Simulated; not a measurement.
# SiGeH4 (triplet): one geometry, many settings at a displaced geometry (v2), part 2 of 2

Gaussian basis; the settings change from run to run.

## (9) MRCISD+Q(relaxed)(2,6)/STO-3G

Input file in.yaml:

```yaml
crystal:
  periodic: [false, false, false]
  atoms:
    - {symbol: Si, position_ang: [0.116022, -0.045188, 1.649808]}
    - {symbol: Ge, position_ang: [-0.048852, 0.039914, -0.703345]}
    - {symbol: H, position_ang: [1.238560, -0.761390, 2.172141]}
    - {symbol: H, position_ang: [0.110877, 1.285737, 2.134706]}
    - {symbol: H, position_ang: [-1.202974, -0.835792, 2.087471]}
    - {symbol: H, position_ang: [0.141348, -1.305970, -1.676473]}
basis:
  gaussian: {orbitals: STO-3G}
magnetization: {spin_polarized: false, initial_magnetization: 2}
correlation: {method: fic_mrcisd_q_relaxed, electrons: valence, active_space: {window: {electrons: 2, orbitals: 6}}}
```

Started as:

```console
$ dft run in.yaml --threads 1 --pin off --events-out ev --progress --plain --max-ram 2393MiB
```

Log:

```text
Functional definition: HF
  name "HF"
  cite "Fock, Z. Phys. 61, 126 (1930) doi:10.1007/BF01340294"
  parent pbe
  exchange = exact_x
  correlation = 0
320 factors; integrals over basis functions are off by at most 3.7e-5 eV
mean field evaluation 1: about -63662.3793 eV, gradient 9.7e0 eV
mean field evaluation 2: about -63662.3893 eV, gradient 9.6e0 eV
mean field evaluation 4: about -63663.3668 eV, gradient 8.3e-1 eV
mean field evaluation 8: about -63663.3778 eV, gradient 8.3e-7 eV
mean field -63663.37775154 eV, -2339.5859797818 hartree, gradient 5.1e-6 eV, S^2 2.000000; 0 other end points of the search recorded, 0 dependent functions left out
reference -63663.37775154 eV, -2339.5859797818 hartree; 26, 24 occupied and 5, 7 virtual orbitals, 320 factors
state -63663.38080936 eV, -2339.5860921545 hartree
contracted CI cycle   1: correlation 0.00000000 eV, 0.0000000000 hartree, residual 9.13e0 eV
contracted CI cycle   2: correlation -2.29533155 eV, -0.0843518786 hartree, residual 1.93e0 eV
contracted CI cycle   3: correlation -2.39109634 eV, -0.0878711699 hartree, residual 4.92e-1 eV
contracted CI cycle   4: correlation -2.39785667 eV, -0.0881196071 hartree, residual 1.52e-1 eV
contracted CI cycle   5: correlation -2.39856076 eV, -0.0881454823 hartree, residual 5.25e-2 eV
contracted CI cycle   6: correlation -2.39863341 eV, -0.0881481521 hartree, residual 2.29e-2 eV
contracted CI cycle   7: correlation -2.39864404 eV, -0.0881485426 hartree, residual 1.02e-2 eV
contracted CI cycle   8: correlation -2.39864605 eV, -0.0881486167 hartree, residual 3.59e-3 eV
contracted CI cycle   9: correlation -2.39864637 eV, -0.0881486284 hartree, residual 1.49e-3 eV
state -63663.38080936 eV, -2339.5860921545 hartree; corrected -63665.95928880 eV, -2339.6808495263 hartree
WARN: 2 active orbitals are nearly empty or full. The corrections depend on them more than the energy does, and are more stable in an active space without them
Total energy: -63665.95928880 eV, -2339.6808495263 hartree
```

Wall time 2.9 s (1 thread of Arm Neoverse V2, shared host).

From the report: 36 determinants; active occupations 1.00, 1.00, 0.00, 0.00, 0.00, 0.00. The report marks this result as in doubt.

## (10) CCSD(T) on ROHF/STO-3G

in.yaml: that of step 9 with these lines changed.

```diff
@@ -12,2 +12,3 @@
 magnetization: {spin_polarized: false, initial_magnetization: 2}
-correlation: {method: fic_mrcisd_q_relaxed, electrons: valence, active_space: {window: {electrons: 2, orbitals: 6}}}
+correlation: {method: ccsd_t, electrons: outside_noble_gas}
+output: {forces: true}
```

The command is unchanged.

Log:

```text
Functional definition: HF
  name "HF"
  cite "Fock, Z. Phys. 61, 126 (1930) doi:10.1007/BF01340294"
  parent pbe
  exchange = exact_x
  correlation = 0
320 factors; integrals over basis functions are off by at most 3.7e-5 eV
mean field evaluation 1: about -63662.3793 eV, gradient 9.7e0 eV
mean field evaluation 2: about -63662.3893 eV, gradient 9.6e0 eV
mean field evaluation 4: about -63663.3668 eV, gradient 8.3e-1 eV
mean field evaluation 8: about -63663.3778 eV, gradient 8.3e-7 eV
mean field -63663.37775154 eV, -2339.5859797818 hartree, gradient 5.1e-6 eV, S^2 2.000000; 0 other end points of the search recorded, 0 dependent functions left out
mean field evaluation 16: about -63663.2118 eV, gradient 2.7e0 eV
19 core orbitals not correlated, not the lowest: weight in the atoms' cores, before any rotation towards them, 0.938 or more for the frozen orbitals, at most 0.052 for the correlated occupied ones
reference -63663.37775154 eV, -2339.5859797818 hartree; 7, 5 occupied and 5, 7 virtual orbitals, 320 factors
second order -1.61677865 eV of doubles, -0.01026194 eV of singles
cycle   1  -2.16551667 eV  change   -5.4e-1 eV  update   6.7e-2
cycle   2  -2.48748994 eV  change   -3.2e-1 eV  update   2.8e-2
cycle   3  -2.49307547 eV  change   -5.6e-3 eV  update   5.3e-3
cycle   4  -2.49647383 eV  change   -3.4e-3 eV  update   1.8e-3
cycle   5  -2.49630976 eV  change    1.6e-4 eV  update   6.6e-4
cycle   6  -2.49613484 eV  change    1.7e-4 eV  update   3.2e-4
cycle   7  -2.49640391 eV  change   -2.7e-4 eV  update   9.7e-5
cycle   8  -2.49638069 eV  change    2.3e-5 eV  update   3.5e-5
cycle   9  -2.49635289 eV  change    2.8e-5 eV  update   1.4e-5
cycle  10  -2.49636332 eV  change   -1.0e-5 eV  update   5.5e-6
cycle  11  -2.49636566 eV  change   -2.3e-6 eV  update   2.2e-6
perturbative correction -0.01982714 eV, -0.0007286340 hartree
the calculation of the forces begins
Total energy: -63665.89394434 eV, -2339.6784481616 hartree
Atom 0 at     0.116022    -0.045188     1.649808 Å, force    -3.055166    -2.194271    -1.114864 eV/Å
Atom 1 at    -0.048852     0.039914    -0.703345 Å, force     0.615735    -2.156966    -1.069317 eV/Å
Atom 2 at     1.238560    -0.761390     2.172141 Å, force     0.493458    -0.191489     0.165186 eV/Å
Atom 3 at     0.110877     1.285737     2.134706 Å, force    -0.054764     0.763839     0.539979 eV/Å
Atom 4 at    -1.202974    -0.835792     2.087471 Å, force     2.320103     1.515993    -0.344851 eV/Å
Atom 5 at     0.141348    -1.305970    -1.676473 Å, force    -0.319366     2.262894     1.823868 eV/Å
Dipole moment:     0.024095     0.115324     0.024384 e Å
```

It took 0.66 s on 1 thread of Arm Neoverse V2, shared host.

From the report: correlation -2.5162 eV; T1 0.010; largest double amplitude 0.09.

## (11) The runs in one table

 † marks a result that the program doubts.

| level | correlated | functions | energy (eV) | time |
| --- | --- | --- | --- | --- |
| BCCD(T)/def2-SVP (on r2SCAN orbitals) | outside noble gas | 70 | -64393.3305 | 7.5 s |
| NEVPT2(8,6)/6-31G † | valence | 50 | -64393.0664 | 4.7 s |
| BCCD(T) on UHF/cc-pVDZ (beside a point charge) | outside noble gas | 65 | -64402.3836 | 2.7 s |
| BCCD on UHF/6-31G | outside noble gas | 50 | -64389.6078 | 0.9 s |
| CCSD(T)/6-31G* (on PBE orbitals) | valence | 62 | -64398.1047 | 15 s |
| BCCD on ROHF/6-31G | outside noble gas | 50 | -64389.6069 | 8.5 s |
| NEVPT2(6,4)/STO-3G † | outside noble gas | 31 | -63664.9115 | 0.66 s |
| MRCISD+Q(relaxed)(2,6)/STO-3G † | valence | 31 | -63665.9593 | 2.9 s |
| CCSD(T) on ROHF/STO-3G | outside noble gas | 31 | -63665.8939 | 0.66 s |

## (12) Results

This closing draws on all 2 parts.

```
quantity                                   value
    runs                                       9
quickest            NEVPT2(6,4)/STO-3G †, 0.66 s
 slowest  CCSD(T)/6-31G* (on PBE orbitals), 15 s
```

**Reading.** Total energies in different bases, with other cores or another treatment of relativity can't be set against each other. CCSD(T)/6-31G* (on PBE orbitals) took 23 times as long as NEVPT2(6,4)/STO-3G †; the jobs differ in more than the method.
